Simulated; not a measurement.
## CdSe (Cadmoselite) under changes of volume

One of the cells (28.102 Å³/atom); the others are scaled copies at fixed shape and fractional positions:

```
Cd Se
1.0
     4.30000    0.00000    0.00000
    -2.15000    3.72391    0.00000
     0.00000    0.00000    7.02000
Cd Se
2 2
Cartesian
  2.1500 1.2413 3.5100
  0.0000 2.4826 0.0000
  2.1500 1.2413 6.2127
  0.0000 2.4826 2.7027
```

```yaml
Program: an electronic-structure code
Functional: r2SCAN
Potentials_or_basis: all-electron LAPW, scalar-relativistic
Cutoff: 257 eV (chosen from the basis error)
Basis_error_allowed: 0.002 eV/atom
k_mesh: 7 × 7 × 4
Occupations: fermi-dirac, width 0.05 eV
Spin: no spin polarisation
```

```tsv
volume (Å³/atom)	energy over the lowest point (meV/atom)	pressure (GPa)	gap on the mesh (eV)	largest force (eV/Å)
26.416	40.51	5.7	1.35	0.348
26.978	23.28	4.2	1.30	0.323
27.540	11.12	2.8	1.25	0.300
28.102	3.53	1.6	1.20	0.278
28.665	0.00	0.5	1.16	0.258
29.227	0.17	-0.5	1.11	0.239
29.789	?	?	?	?
```

Q: What does the run at 29.789 Å³/atom give?

A: Energy over the lowest point 3.64 meV/atom; pressure -1.4 GPa; gap on the mesh 1.06 eV; largest force 0.222 eV/Å.

Worked out: A Birch-Murnaghan fit of order 3 (a polynomial in V^(-2/3)) to the other rows has its minimum at 28.92 Å³/atom with B0 = V·E''(V) = 51 GPa and B' = 4.5 at fixed shape and positions, which overstates the stiffness. It gives 3.63 meV/atom at 29.789 Å³/atom, against the run's 3.64, and -dE/dV = -1.4 GPa, against -1.4. 

Energies are extrapolated to zero smearing.

Spin-orbit coupling on Cd, Se is left out.

Run times: 7 timed runs behind this (r2SCAN single point; inputs of 4 atoms) took 38 to 45 s of wall time each (median 42 s), on 2 threads of Arm Neoverse V1. Launch command: `dft run input.yaml --threads 2 --pin off --max-ram 8192MiB --backend cpu --events-out ev --progress --plain --runs-dir out`. The hosts were shared with other jobs. The program was a development build.
